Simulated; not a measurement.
# Ge2H4Cl2: one molecule under many settings, part 2 of 2

Gaussian basis; the settings change from run to run.

## (9) BHLYP/def2-mTZVPP

Options: atoms shaken by 0.03 Å, a point charge of -1.00 e beside it, D3(BJ) dispersion.

Input file in.yaml:

```yaml
crystal:
  periodic: [false, false, false]
  atoms:
    - {symbol: Cl, position_ang: [1.156366, -2.287907, -0.785582]}
    - {symbol: Ge, position_ang: [1.041502, -0.394360, 0.244717]}
    - {symbol: Cl, position_ang: [0.999559, -0.928196, 2.356640]}
    - {symbol: Ge, position_ang: [-1.086582, 0.585792, -0.342410]}
    - {symbol: H, position_ang: [2.297086, 0.284412, 0.006330]}
    - {symbol: H, position_ang: [-1.158220, 1.980022, 0.465859]}
    - {symbol: H, position_ang: [-1.030264, 0.903943, -1.862020]}
    - {symbol: H, position_ang: [-2.188239, -0.301850, -0.007624]}
basis:
  gaussian: {orbitals: def2-mTZVPP, point_charges: [{charge: -1.00, position_ang: [6.543, -0.212, 0.660]}]}
hamiltonian: {xc: {name: BHLYP}, dispersion: d3bj}
```

The run is started by

```
> dft run in.yaml --threads 4 --pin off --events-out ev --progress --plain --max-ram 10444MiB
```

Output:

```text
Functional definition: BHLYP
  name "BHLYP"
  cite "Becke, J. Chem. Phys. 98, 1372 (1993) doi:10.1063/1.464304"
  cite "Becke, Phys. Rev. A 38, 3098 (1988) doi:10.1103/PhysRevA.38.3098"
  cite "Lee, Yang & Parr, Phys. Rev. B 37, 785 (1988) doi:10.1103/PhysRevB.37.785"
  parameter a = 0.5
  exchange = (1 - a)*b88_x + a*exact_x
  correlation = lyp_c
1356 factors; integrals over basis functions are off by at most 1.1e-3 eV
mean field evaluation 1: about -138147.6172 eV, gradient 2.3e1 eV
mean field evaluation 2: about -138147.7384 eV, gradient 2.5e1 eV
mean field evaluation 4: about -138148.6910 eV, gradient 8.0e-1 eV
mean field evaluation 8: about -138148.7174 eV, gradient 6.4e-2 eV
mean field evaluation 16: about -138148.7174 eV, gradient 4.3e-5 eV
mean field -138148.71739761 eV, -5076.8717237984 hartree, gradient 4.3e-5 eV, S^2 0.000000; 0 other end points of the search recorded, 0 dependent functions left out
reference -138148.71759619 eV, -5076.8717310960 hartree; 51, 51 occupied and 95, 95 virtual orbitals, 1356 factors
Total energy: -138149.11119768 eV, -5076.8861956838 hartree
```

Run time: 1.8 s. Hardware: 4 threads of Intel Xeon Platinum 8488C, shared host; peak memory 0.41 GiB.

## (10) BLYP/pcseg-2

Set apart from the defaults: charge +1, multiplicity 2, atoms shaken by 0.03 Å, D3(BJ) with three-body dispersion, high accuracy.

Input file in.yaml:

```yaml
crystal:
  periodic: [false, false, false]
  atoms:
    - {symbol: Cl, position_ang: [1.233340, -2.272684, -0.790576]}
    - {symbol: Ge, position_ang: [1.015760, -0.406045, 0.241285]}
    - {symbol: Cl, position_ang: [1.011261, -0.851568, 2.373771]}
    - {symbol: Ge, position_ang: [-1.086144, 0.653876, -0.380090]}
    - {symbol: H, position_ang: [2.335675, 0.333905, -0.023969]}
    - {symbol: H, position_ang: [-1.256251, 1.920985, 0.407914]}
    - {symbol: H, position_ang: [-0.999343, 0.902327, -1.858328]}
    - {symbol: H, position_ang: [-2.172885, -0.332970, -0.033703]}
basis:
  gaussian: {orbitals: pcseg-2}
total_charge: 1
magnetization: {spin_polarized: true, initial_magnetization: 1}
hamiltonian: {xc: {name: BLYP}, dispersion: d3bjatm}
accuracy: high
output: {forces: true}
```

The command is unchanged.

Output:

```text
Functional definition: BLYP
  name "BLYP"
  cite "Becke, Phys. Rev. A 38, 3098 (1988) doi:10.1103/PhysRevA.38.3098"
  cite "Lee, Yang & Parr, Phys. Rev. B 37, 785 (1988) doi:10.1103/PhysRevB.37.785"
  parameter beta = 0.0042
  parameter a = 0.04918
  parameter b = 0.132
  parameter c = 0.2533
  parameter d = 0.349
  exchange = b88_x(beta = beta)
  correlation = lyp_c(a = a, b = b, c = c, d = d)
3458 factors; integrals over basis functions are off by at most 4.4e-8 eV
mean field evaluation 1: about -138143.7259 eV, gradient 2.7e1 eV
mean field evaluation 2: about -138139.2669 eV, gradient 3.9e1 eV
mean field evaluation 4: about -138146.6600 eV, gradient 3.5e0 eV
mean field evaluation 8: about -138146.7256 eV, gradient 2.0e-1 eV
mean field evaluation 16: about -138146.7109 eV, gradient 1.1e-3 eV
mean field evaluation 32: about -138145.1682 eV, gradient 9.4e0 eV
mean field -138146.71090057 eV, -5076.7979863922 hartree, gradient 4.4e-8 eV, S^2 0.751954; 6 other end points of the search recorded, 0 dependent functions left out
the calculation of the forces begins
reference -138146.71096448 eV, -5076.7979887408 hartree; 51, 50 occupied and 159, 160 virtual orbitals, 3458 factors
Total energy: -138147.23140492 eV, -5076.8171145740 hartree
Atom 0 at     1.233340    -2.272684    -0.790576 Å, force    -0.150495    -0.272127    -0.294141 eV/Å
Atom 1 at     1.015760    -0.406045     0.241285 Å, force     1.152503    -0.704855     0.747894 eV/Å
Atom 2 at     1.011261    -0.851568     2.373771 Å, force    -0.173973     0.151755    -0.063440 eV/Å
Atom 3 at    -1.086144     0.653876    -0.380090 Å, force    -1.529330     0.522964    -0.292580 eV/Å
Atom 4 at     2.335675     0.333905    -0.023969 Å, force     0.149197     0.387532    -0.119796 eV/Å
Atom 5 at    -1.256251     1.920985     0.407914 Å, force     0.309401     0.490054     0.480290 eV/Å
Atom 6 at    -0.999343     0.902327    -1.858328 Å, force     0.376296    -0.019660    -0.655981 eV/Å
Atom 7 at    -2.172885    -0.332970    -0.033703 Å, force    -0.133598    -0.555663     0.197753 eV/Å
Dipole moment:    -0.092579     0.369287    -0.185843 e Å
```

It took 16 s on 4 threads of Intel Xeon Platinum 8488C, shared host; peak memory 1.2 GiB.

Largest force 1.643 eV/Å, ⟨S²⟩ 0.752.

## (11) The runs in one table

| level | charge | multiplicity | geometry | functions | energy (eV) | time |
| --- | --- | --- | --- | --- | --- | --- |
| B2GP-PLYP/pcseg-2 | 0 | 3 | shaken | 210 | -138107.211 | 36 s |
| PBE0-DH/x2c-TZVPPall | 0 | 1 | scaled | 236 | -139383.367 | 9 s |
| B2PLYP/aug-pcseg-2 | 0 | 1 | scaled | 310 | -138118.004 | 43 s |
| PBEsol/cc-pVTZ-DK | 0 | 1 | relaxed | 210 | -139265.615 | 2.5 s |
| PBE-QIDH/def2-SVPD | 0 | 3 | relaxed, point charge | 162 | -138075.802 | 38 s |
| B2PLYP/x2c-TZVPPall | 0 | 1 | scaled | 236 | -139383.836 | 2.1 s |
| wB97X-V/def2-mTZVPP | 0 | 1 | relaxed | 146 | -138135.944 | 4.5 s |
| BHLYP/def2-mTZVPP | 0 | 1 | shaken, point charge | 146 | -138149.111 | 1.8 s |
| BLYP/pcseg-2 | 1 | 2 | shaken | 210 | -138147.231 | 16 s |

## (12) Outcome

The summary covers parts 1 to 2.

| quantity | value |
| --- | --- |
| runs | 9 |
| quickest | BHLYP/def2-mTZVPP, 1.8 s |
| slowest | B2PLYP/aug-pcseg-2, 43 s |
| spread of total energies, same state and geometry | 1129.7 eV |
| dipole, same state and geometry | 2.54 to 2.84 D |

What this shows: B2PLYP/aug-pcseg-2 took 24 times as long as BHLYP/def2-mTZVPP. The jobs differ in tasks and options as well as level. The totals spread over 1130 eV; they can't be compared across methods or bases. Some of these runs are scalar-relativistic and others not, which shifts the totals of all-electron atoms past neon by eV; core potentials, where a basis has them, take the core out of the total altogether. At the PBE0-D4/def2-TZVP geometry and in the same state, runs without warnings or point charges leave forces up to 0.30 eV/Å (PBEsol/cc-pVTZ-DK), against 1.7 eV/Å where the atoms were moved.
